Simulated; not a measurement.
# CaAs2Pd2 (I4/mmm): cell relaxations under several functionals

Aim: cell relaxations under several functionals, for CaAs2Pd2 (I4/mmm), run from a script.

Computed with the Python package of the program. The levels of theory stand in the script.

### 1 The system

Symmetry: I4/mmm, No. 139, tetragonal system. Conventional cell: a = 4.310 Å, b = 4.310 Å, c = 10.227 Å, α = 90.00°, β = 90.00°, γ = 90.00°. Ca (site symmetry 4/mmm) is surrounded by 8 As at 3.29 Å and 8 Pd at 3.34 Å. Around As (site symmetry 4mm) lie 1 As at 2.46 Å and 4 Pd at 2.53 Å and 4 Ca at 3.29 Å. Pd (site symmetry -4m2) has 4 As at 2.53 Å as nearest neighbours.

No structure file is read: the coordinates are typed or built in the script.

### 2 The code

run_lattice.py reads:

```python
# -*- coding: utf-8 -*-
"""Relaxed cell of CaAs2Pd2 under several functionals."""

import dft as az
import numpy as np

def edges_and_angles(cell):
    cell = np.asarray(cell)
    a, b, c = np.linalg.norm(cell, axis=1)
    cosines = cell[1] @ cell[2] / (b * c), cell[0] @ cell[2] / (a * c), cell[0] @ cell[1] / (a * b)
    return (a, b, c, *np.degrees(np.arccos(cosines)))

vectors = np.array([
    [-2.154895, 2.154895, 5.113363],
    [2.154895, -2.154895, 5.113363],
    [2.154895, 2.154895, -5.113363],
])
structure = (
    az.Lattice.of(vectors)
    .atom("Ca", (0.0, 0.0, 0.0))
    .atom("As", (0.379747, 0.379747, 0.0))
    .atom("As", (0.620253, 0.620253, 0.0))
    .atom("Pd", (0.75, 0.25, 0.5))
    .atom("Pd", (0.25, 0.75, 0.5))
)

model = (
    structure.calculation()
    .kpoints(density=3.7)
    .occupations("fermi_dirac", width=0.05)
    .relax(cell=True, force_tolerance=0.03)
)

levels = [("pbesol", "none"), ("lda", "none"), ("blyp", "d3bj")]
print("level            a       b       c    alpha   beta  gamma  V/atom  steps")
for name, dispersion in levels:
    seen = []
    run = model.functional(name, dispersion=dispersion).session().plan()
    outcome = run.execute(on_event=lambda e: seen.append(e) if e["event"] == "relax_step" else None)
    cell = outcome.lattice.cell_ang
    label = name if dispersion == "none" else f"{name}+{dispersion}"
    print("{:13s} {:7.4f} {:7.4f} {:7.4f} {:6.2f} {:6.2f} {:6.2f}".format(label, *edges_and_angles(cell)), f"{abs(np.linalg.det(cell)) / len(outcome.lattice.sites):7.3f} {len(seen):5d}")
```

### 3 What the engine is handed

The package turns the script's settings into the engine's input (first run):

```yaml
crystal:
  lattice:
    - [-2.154895, 2.154895, 5.113363]
    - [2.154895, -2.154895, 5.113363]
    - [2.154895, 2.154895, -5.113363]
  atoms:
    - { symbol: Ca, position: [0.0, 0.0, 0.0] }
    - { symbol: As, position: [0.379747, 0.379747, 0.0] }
    - { symbol: As, position: [0.620253, 0.620253, 0.0] }
    - { symbol: Pd, position: [0.75, 0.25, 0.5] }
    - { symbol: Pd, position: [0.25, 0.75, 0.5] }
kpoints:
  mp_grid:
    kspacing: 0.27027027027027023
hamiltonian:
  xc: pbesol
  dispersion: none
scf:
  occupations:
    method: fermi_dirac
    width: 0.05
relax:
  f_tol: 0.03
  cell: {}
```

### 4 Launch

Started as:

```console
python run_lattice.py
```

What it wrote:

```text
level            a       b       c    alpha   beta  gamma  V/atom  steps
DeckWarning: basis.ecutwfc = 420 eV, auto-derived from the records' recommended cutoffs: set by Ca (normal level)
pbesol         5.8917  5.8917  5.8917 137.41 137.41  61.81  18.517     6
lda            5.8371  5.8371  5.8371 137.45 137.45  61.75  17.980     6
blyp+d3bj      5.9138  5.9138  5.9138 137.63 137.63  61.47  18.574     5
```

(Warnings from the package without file and line.)

Wall time 2.1 min (1 thread of Intel Xeon Platinum 8488C (Sapphire Rapids), shared host); peak memory 0.63 GiB.

### 5 What changed from run to run

The engine's inputs for the other runs:

Run 2, against run 1:

```diff
@@ -16 +16 @@
-  xc: pbesol
+  xc: lda
```

Run 3, against run 1:

```diff
@@ -16,2 +16,2 @@
-  xc: pbesol
-  dispersion: none
+  xc: blyp
+  dispersion: d3bj
```

### 6 Run by run

The 3 runs, in the order started:

```csv
run,functional,dispersion,energy (eV/atom),final volume (Å³/atom),SCF cycles in all,CPU time (s)
1,pbesol,none,-5047.3827,18.52,39,45
2,lda,none,-5002.6134,17.98,40,45
3,blyp,d3bj,-5108.0542,18.57,33,37
```

Energies are free energies F = E - TS of the smeared occupations. Totals under unlike functionals or potentials can't be compared directly.

### 7 Path of the relaxation of run 1

Relaxation path:

| step | energy from step 1 (eV/cell) | largest force component (eV/Å) | pressure (GPa) | volume (Å³) |
| --- | --- | --- | --- | --- |
| 1 | 0.0000 | 0.2410 | -2.72 | 94.98 |
| 2 | -0.0222 | 0.0464 | 0.58 | 92.07 |
| 3 | -0.0233 | 0.0064 | -0.03 | 92.59 |
| 4 | -0.0233 | 0.0043 | -0.02 | 92.60 |
| 5 | -0.0233 | 0.0009 | 0.00 | 92.58 |
| 6 | -0.0229 | 0.0008 | 0.00 | 92.58 |

Step 1 is the start. Step 6 repeats the geometry before it on a plane-wave basis chosen anew for that cell, so its energy need not be comparable with the rows above.

Lengths and angles in the start's conventional setting:

|  | before | after | change |
| --- | --- | --- | --- |
| a (Å) | 4.310 | 4.280 | -0.7 % |
| b (Å) | 4.310 | 4.280 | -0.7 % |
| c (Å) | 10.227 | 10.110 | -1.1 % |
| volume (Å³/atom) | 19.00 | 18.52 | -2.5 % |
| shortest distance (Å) | 2.460 | 2.449 | -0.4 % |
| space group (0.01 Å) | I4/mmm | I4/mmm | same |

Forces and stress were held to the start's 16 operations: a distortion of lower symmetry was not tested.

### 8 The relaxation of run 3, step by step

The steps of the relaxation:

```
step  energy from step 1 (eV/cell)  largest force component (eV/Å)  pressure (GPa)  volume (Å³)
   1                        0.0000                          0.2220           -1.85        94.98
   2                       -0.0166                          0.1113            0.17        92.80
   3                       -0.0172                          0.0025            0.04        92.84
   4                       -0.0172                          0.0005            0.00        92.87
   5                       -0.0168                          0.0005            0.00        92.87
```

Step 1 is the start. Step 5 repeats the geometry before it on a plane-wave basis chosen anew for that cell, so its energy need not be comparable with the rows above.

Lengths and angles in the start's conventional setting:

|  | before | after | change |
| --- | --- | --- | --- |
| a (Å) | 4.310 | 4.274 | -0.8 % |
| b (Å) | 4.310 | 4.274 | -0.8 % |
| c (Å) | 10.227 | 10.166 | -0.6 % |
| volume (Å³/atom) | 19.00 | 18.57 | -2.2 % |
| shortest distance (Å) | 2.460 | 2.406 | -2.2 % |
| space group (0.01 Å) | I4/mmm | I4/mmm | same |

The run keeps the 16 symmetry operations of the start, so it could not have lowered the symmetry.

### 9 Summary of results

```
      quantity                                     value
 runs compared                                         3
relaxed volume  17.98 (lda) to 18.57 Å³/atom (blyp d3bj)
```

What this shows: From smallest to largest: LDA (17.98 Å³ an atom, -5.3 % against the start), PBEsol (18.52 Å³ an atom, -2.5 % against the start) and BLYP+D3BJ (18.57 Å³ an atom, -2.2 % against the start). The spread is 3.3 % in volume. In run 1, over 4 moves the cell shrank by 2.5 % in volume, and the space group stayed I4/mmm. In run 3, over 3 moves the cell shrank by 2.2 % in volume, and the space group stayed I4/mmm. What to keep in mind:
- BLYP and dispersion corrections can be off by several per cent in the lattices of metals, and by several GPa in the pressure at a fixed cell.
- Edges and angles that the script prints are those of the cell as typed, here a primitive one.
- The structure comes from a database of computed cells and needn't be a stable or known phase.
